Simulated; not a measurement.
# YSi2Pd2: energies, forces and stress near the listed structure

A set of self-consistent runs on YSi2Pd2 under moves of single atoms, swapped elements, to map its energy surface near the listed cell.

The COD entry's cell or inner coordinates are ideal or old and differ from later refinements, so a difference from it is no clean test against experiment.

Program: an electronic-structure code. Level of theory: DFT PBEsol, scalar-relativistic, plane waves, PAW. These are calculated values, not measurements.

## 1. The system as given

Symmetry: I4/mmm, No. 139, tetragonal system. The conventional cell has a = 4.125 Å, b = 4.125 Å, c = 9.842 Å, α = 90.00°, β = 90.00°, γ = 90.00°. Y (site symmetry 4/mmm) has 8 Si at 3.17 Å and 8 Pd at 3.21 Å as nearest neighbours. Si (site symmetry 4mm) has 4 Pd at 2.40 Å and 1 Si at 2.46 Å and 4 Y at 3.17 Å as nearest neighbours. Pd (site symmetry -4m2) is surrounded by 4 Si at 2.40 Å.

As a file:

```cif
data_structure
_symmetry_space_group_name_H-M 'I4/mmm'
_symmetry_Int_Tables_number 139
_cell_length_a 4.1250
_cell_length_b 4.1250
_cell_length_c 9.8420
_cell_angle_alpha 90.000
_cell_angle_beta 90.000
_cell_angle_gamma 90.000
_cell_volume 167.47
loop_
_atom_site_label
_atom_site_type_symbol
_atom_site_symmetry_multiplicity
_atom_site_Wyckoff_symbol
_atom_site_fract_x
_atom_site_fract_y
_atom_site_fract_z
_atom_site_occupancy
Y1 Y 2 a 0.00000 0.00000 0.00000 1
Si1 Si 4 e 0.00000 0.00000 0.37500 1
Pd1 Pd 4 d 0.00000 0.50000 0.25000 1
```

The structure comes from the Crystallography Open Database.

## 2. A first look at the start

Input file input.yaml:

```yaml
crystal:
  lattice:
    - [-2.0625, 2.0625, 4.921]
    - [2.0625, -2.0625, 4.921]
    - [2.0625, 2.0625, -4.921]
  atoms:
    - { symbol: "Y", position: [0.0, 0.0, 0.0] }
    - { symbol: Si, position: [0.375, 0.375, 0.0] }
    - { symbol: Si, position: [0.625, 0.625, 0.0] }
    - { symbol: Pd, position: [0.75, 0.25, 0.5] }
    - { symbol: Pd, position: [0.25, 0.75, 0.5] }
basis:
  ecutwfc: 420
kpoints:
  mp_grid: { grid: [6, 6, 6] }
hamiltonian:
  xc: pbesol
scf:
  occupations: { method: gaussian, width: 0.1 }
output:
  forces: true
  stress: true
  eigenvalues: true
```

The program printed (excerpt; [...] marks lines left out):

```text
Warning: RAYON_NUM_THREADS=1 ignored (pool sized by the plan → 1); use --threads N
[...]
Pseudopotentials: kind: paw
Pseudopotential: Y, paw, valence charge 11, recommended cutoff 420 eV (normal), Y.paw
Pseudopotential: Si, paw, valence charge 4, recommended cutoff 420 eV (normal), Si.paw
Pseudopotential: Pd, paw, valence charge 18, recommended cutoff 420 eV (normal), Pd.paw
Functional definition: PBEsol
[...]
Crystal: 5 atoms, lattice volume = 83.734 Å³
Basis set: ecut = 420 eV, 1661 PW (Γ), exchange–correlation on 80×80×80 points (8 copies of the dense FFT grid, shifted against one another)
Bands: 33, of which v1, the nominal top of the filled ones, is band 28 counted from 1 (27 counted from 0)
Symmetry: 16 space group operations
Space group: I4/mmm (ITA 139), of the structure as read, at distance tolerance 4.4e-5 Å
k-points: 30 of 216
[...]
SCF iter   1: F=—  HF=-18856.383410 eV  |F-HF|=—  |Δ(HF+E_count)|=         —  Δρ=5.26e-3  dr2=2.11e-2  ethr=1.77e-3  ⟨swp⟩=5.3  Hψ=3962  notcnv=0
[...]
SCF iter   6: F=-18856.378971 eV  HF=-18856.378971 eV  |F-HF|=4.22e-8  |Δ(HF+E_count)|=   1.84e-7  Δρ=7.87e-6  dr2=7.54e-8  ethr=1.82e-10  ⟨swp⟩=5.5  Hψ=4188  notcnv=0
[...]
SCF converged after 6 iterations
Free energy (F): -18856.378971 eV
[...]
E sigma→0 (E₀):  -18856.373135 eV
Entropy (-TS):   -0.011672 eV (-2.334 meV/atom)
Fermi energy:    14.529772 eV
[...]
--- Forces (eV/Å), atoms counted from 1 ---
  atom   1  Y      0.00000000     0.00000000    -0.00000000
  atom   2  Si     0.00000000    -0.00000000     1.13059303
  atom   3  Si     0.00000000     0.00000000    -1.13059303
  atom   4  Pd     0.00000000    -0.00000000     0.00000000
  atom   5  Pd     0.00000000    -0.00000000     0.00000000
[...]
--- Stress (GPa, compression-positive) ---
        2.062531       0.000000      -0.000000
        0.000000       2.062531       0.000000
        0.000000       0.000000      -1.615359
  P = ⅓ Tr σ = 0.8366 GPa (8.366 kbar)
--- Band table (eV; the first three rows and the last of 30) ---
[...]
```

Wall time 4 s (1 thread of an Arm CPU, shared host); peak memory 0.39 GiB.

From the probe: pressure 0.8 GPa, largest force 1.13 eV/Å, gap on this mesh none (metal). By this gap the next run takes a mesh of 12×12×12.

## 3. Reference: the cell as listed

input.yaml: that of step 2 with these lines changed.

```diff
@@ -14,3 +14,3 @@
 kpoints:
-  mp_grid: { grid: [6, 6, 6] }
+  mp_grid: { grid: [12, 12, 12] }
 hamiltonian:
@@ -23 +23,2 @@
   eigenvalues: true
+  populations: true
```

The program printed (excerpt; [...] marks lines left out):

```text
Warning: RAYON_NUM_THREADS=1 ignored (pool sized by the plan → 1); use --threads N
[...]
[... 5 set-up lines as earlier in the session ...]
[...]
Crystal: 5 atoms, lattice volume = 83.734 Å³
Basis set: ecut = 420 eV, 1661 PW (Γ), exchange–correlation on 80×80×80 points (8 copies of the dense FFT grid, shifted against one another)
Bands: 33, of which v1, the nominal top of the filled ones, is band 28 counted from 1 (27 counted from 0)
[... 2 set-up lines as earlier in the session ...]
k-points: 163 of 1728
[...]
SCF converged after 6 iterations
Free energy (F): -18856.370864 eV
[...]
E sigma→0 (E₀):  -18856.364063 eV
Entropy (-TS):   -0.013601 eV (-2.720 meV/atom)
Fermi energy:    14.545041 eV
[...]
--- Forces (eV/Å), atoms counted from 1 ---
  atom   1  Y      0.00000000     0.00000000     0.00000000
  atom   2  Si     0.00000000     0.00000000     1.21062426
  atom   3  Si     0.00000000    -0.00000000    -1.21062426
  atom   4  Pd     0.00000000     0.00000000     0.00000000
  atom   5  Pd     0.00000000     0.00000000     0.00000000
[...]
--- Stress (GPa, compression-positive) ---
        1.802039       0.000000      -0.000000
        0.000000       1.802039       0.000000
        0.000000       0.000000      -1.172295
  P = ⅓ Tr σ = 0.8106 GPa (8.106 kbar)
--- Band table (eV; the first three rows and the last of 163) ---
[...]
--- Löwdin populations: 5 sites ---
  site symbol       q [e]
     0      Y     10.7558
     1     Si      4.6315
     2     Si      4.6315
     3     Pd     17.2433
     4     Pd     17.2433
  spilling = 0.008992 (of n_electrons = 55.000000)
```

Run time: 25 s. Hardware: 1 thread of an Arm CPU, shared host; peak memory 0.57 GiB.

Per atom:

```
atom  Löwdin electrons
  Y1             10.76
 Si2              4.63
 Si3              4.63
 Pd4             17.24
 Pd5             17.24
```

The Löwdin counts miss 0.49 of the 55 electrons, which the atomic orbitals do not span, so they are no charges.

## 4. One element swapped, cell strained: Pd → Nb, first probe

The change: Nb takes all sites of Pd, and lengths are scaled by 1.043 as a first guess of the size; strain xx, yy, zz, yz, xz, xy = +4.0, +4.0, +4.0, +0.0, +0.0, +0.0 %.

Input file input.yaml:

```yaml
crystal:
  lattice:
    - [-2.2383254348, 2.2383254348, 5.3405088313]
    - [2.2383254348, -2.2383254348, 5.3405088313]
    - [2.2383254348, 2.2383254348, -5.3405088313]
  atoms:
    - { symbol: "Y", position: [0.0, 0.0, 0.0] }
    - { symbol: Si, position: [0.375, 0.375, 0.0] }
    - { symbol: Si, position: [0.625, 0.625, 0.0] }
    - { symbol: Nb, position: [0.75, 0.25, 0.5] }
    - { symbol: Nb, position: [0.25, 0.75, 0.5] }
basis:
  ecutwfc: 420
kpoints:
  mp_grid: { grid: [6, 6, 6] }
hamiltonian:
  xc: pbesol
scf:
  occupations: { method: gaussian, width: 0.1 }
output:
  forces: true
  stress: true
  eigenvalues: true
```

The program printed (excerpt; [...] marks lines left out):

```text
[...]
SCF converged after 6 iterations
Free energy (F): -14030.687701 eV
[...]
E sigma→0 (E₀):  -14030.675525 eV
Entropy (-TS):   -0.024352 eV (-4.870 meV/atom)
Fermi energy:    11.211683 eV
[...]
--- Forces (eV/Å), atoms counted from 1 ---
  atom   1  Y      0.00000000    -0.00000000    -0.00000000
  atom   2  Si    -0.00000000    -0.00000000     1.04331114
  atom   3  Si     0.00000000    -0.00000000    -1.04331114
  atom   4  Nb     0.00000000     0.00000000    -0.00000000
  atom   5  Nb    -0.00000000    -0.00000000     0.00000000
[...]
--- Stress (GPa, compression-positive) ---
      -14.675364       0.000000      -0.000000
        0.000000     -14.675364       0.000000
       -0.000000       0.000000      -1.300299
  P = ⅓ Tr σ = -10.2170 GPa (-102.170 kbar)
--- Band table (eV; the first three rows and the last of 30) ---
[...]
```

Wall time 4.2 s (1 thread of an Arm CPU, shared host); peak memory 0.43 GiB.

## 5. One element swapped, cell strained: Pd → Nb

input.yaml: that of step 4 with these lines changed.

```diff
@@ -14,3 +14,3 @@
 kpoints:
-  mp_grid: { grid: [6, 6, 6] }
+  mp_grid: { grid: [12, 12, 12] }
 hamiltonian:
```

The program printed (excerpt; [...] marks lines left out):

```text
Warning: RAYON_NUM_THREADS=1 ignored (pool sized by the plan → 1); use --threads N
[...]
[... 3 set-up lines as earlier in the session ...]
Pseudopotential: Nb, paw, valence charge 13, recommended cutoff 420 eV (normal), Nb.paw
[... 1 set-up line as earlier in the session ...]
[...]
Crystal: 5 atoms, lattice volume = 107.026 Å³
Basis set: ecut = 420 eV, 2113 PW (Γ), exchange–correlation on 90×90×90 points (8 copies of the dense FFT grid, shifted against one another)
Bands: 28, of which v1, the nominal top of the filled ones, is band 23 counted from 1 (22 counted from 0)
[... 1 set-up line as earlier in the session ...]
Space group: I4/mmm (ITA 139), of the structure as read, at distance tolerance 4.7e-5 Å
k-points: 163 of 1728
[...]
SCF iter   1: F=—  HF=-14030.700861 eV  |F-HF|=—  |Δ(HF+E_count)|=         —  Δρ=4.69e-3  dr2=4.72e-2  ethr=1.77e-3  ⟨swp⟩=5.7  Hψ=19962  notcnv=0
[...]
SCF iter   6: F=-14030.691424 eV  HF=-14030.691424 eV  |F-HF|=2.91e-8  |Δ(HF+E_count)|=   1.78e-7  Δρ=5.64e-6  dr2=6.22e-8  ethr=2.22e-10  ⟨swp⟩=7.5  Hψ=18454  notcnv=0
[...]
SCF converged after 6 iterations
Free energy (F): -14030.691424 eV
[...]
E sigma→0 (E₀):  -14030.681420 eV
Entropy (-TS):   -0.020006 eV (-4.001 meV/atom)
Fermi energy:    11.213000 eV
[...]
--- Forces (eV/Å), atoms counted from 1 ---
  atom   1  Y      0.00000000    -0.00000000     0.00000000
  atom   2  Si    -0.00000000     0.00000000     1.06424079
  atom   3  Si     0.00000000     0.00000000    -1.06424079
  atom   4  Nb     0.00000000     0.00000000     0.00000000
  atom   5  Nb    -0.00000000    -0.00000000    -0.00000000
[...]
--- Stress (GPa, compression-positive) ---
      -14.721457       0.000000      -0.000000
        0.000000     -14.721457       0.000000
       -0.000000       0.000000      -1.255043
  P = ⅓ Tr σ = -10.2327 GPa (-102.327 kbar)
--- Band table (eV; the first three rows and the last of 163) ---
[...]
```

Run time: 19 s. Hardware: 1 thread of an Arm CPU, shared host; peak memory 0.65 GiB.

## 6. One atom moved

The change: atom 1 (Y) moved by 0.22 Å.

Input file input.yaml:

```yaml
crystal:
  lattice:
    - [-2.0625, 2.0625, 4.921]
    - [2.0625, -2.0625, 4.921]
    - [2.0625, 2.0625, -4.921]
  atoms:
    - { symbol: "Y", position: [0.0543371416, -0.0118664947, 0.0236533333] }
    - { symbol: Si, position: [0.375, 0.375, 0.0] }
    - { symbol: Si, position: [0.625, 0.625, 0.0] }
    - { symbol: Pd, position: [0.75, 0.25, 0.5] }
    - { symbol: Pd, position: [0.25, 0.75, 0.5] }
basis:
  ecutwfc: 420
kpoints:
  mp_grid: { grid: [10, 10, 10] }
hamiltonian:
  xc: pbesol
scf:
  occupations: { method: gaussian, width: 0.1 }
output:
  forces: true
  stress: true
  eigenvalues: true
```

The program printed (excerpt; [...] marks lines left out):

```text
Warning: RAYON_NUM_THREADS=1 ignored (pool sized by the plan → 1); use --threads N
[...]
[... 5 set-up lines as earlier in the session ...]
[...]
Crystal: 5 atoms, lattice volume = 83.734 Å³
Basis set: ecut = 420 eV, 1661 PW (Γ), exchange–correlation on 80×80×80 points (8 copies of the dense FFT grid, shifted against one another)
Bands: 33, of which v1, the nominal top of the filled ones, is band 28 counted from 1 (27 counted from 0)
Symmetry: 1 space group operations
Space group: P1 (ITA 1), of the structure as read, at distance tolerance 4.4e-5 Å
k-points: 504 of 1000 (time reversal used)
[...]
SCF iter   1: F=—  HF=-18856.247208 eV  |F-HF|=—  |Δ(HF+E_count)|=         —  Δρ=5.56e-3  dr2=2.61e-2  ethr=1.77e-3  ⟨swp⟩=5.3  Hψ=66840  notcnv=0
[...]
SCF iter   7: F=-18856.241973 eV  HF=-18856.241973 eV  |F-HF|=2.85e-8  |Δ(HF+E_count)|=   3.46e-7  Δρ=7.67e-6  dr2=5.65e-8  ethr=1.82e-10  ⟨swp⟩=6.2  Hψ=73976  notcnv=0
[...]
SCF converged after 7 iterations
Free energy (F): -18856.241973 eV
[...]
E sigma→0 (E₀):  -18856.234559 eV
Entropy (-TS):   -0.014829 eV (-2.966 meV/atom)
Fermi energy:    14.542182 eV
[...]
--- Forces (eV/Å), atoms counted from 1 ---
  atom   1  Y      0.45088686    -0.89906431    -0.64792535
  atom   2  Si    -0.14148091     0.27877330     1.19430309
  atom   3  Si    -0.20291365     0.39912747    -0.99915715
  atom   4  Pd    -0.03414076     0.15114551     0.25700919
  atom   5  Pd    -0.07235807     0.07003498     0.19568970
[...]
--- Stress (GPa, compression-positive) ---
        2.927450      -0.407959      -0.255584
       -0.407959       2.648492       0.534455
       -0.255584       0.534455      -0.166779
  P = ⅓ Tr σ = 1.8031 GPa (18.031 kbar)
--- Band table (eV; the first three rows and the last of 504) ---
[...]
```

Wall time 1.8 min (1 thread of an Arm CPU, shared host); peak memory 1.1 GiB.

## 7. Results

| step | case | energy (meV/atom) | pressure (GPa) | largest force (eV/Å) | gap on the mesh (eV) |
| --- | --- | --- | --- | --- | --- |
|  | listed cell | 0 | 0.8 | 1.21 | 0.00 |
| 5 | one element swapped, cell strained: Pd → Nb | n/a | -10.2 | 1.06 | 0.00 |
| 6 | one atom moved | +25.9* | 1.8 | 1.23 | 0.00 |

Energies are counted from the listed cell, with the smearing taken to zero; a star marks another k mesh, which can shift energies by itself, so starred rows don't rank against the others. Other atoms or functionals have another zero of energy (n/a). A gap of 0.00 means none on the mesh at this level.

At the listed geometry the pressure is 0.8 GPa and the largest force 1.21 eV/Å: not this functional's equilibrium. 

Hardware used for the timed runs behind this: one thread of Arm Neoverse V2 (where recorded). Some machines were shared with other jobs. The program was a development build.
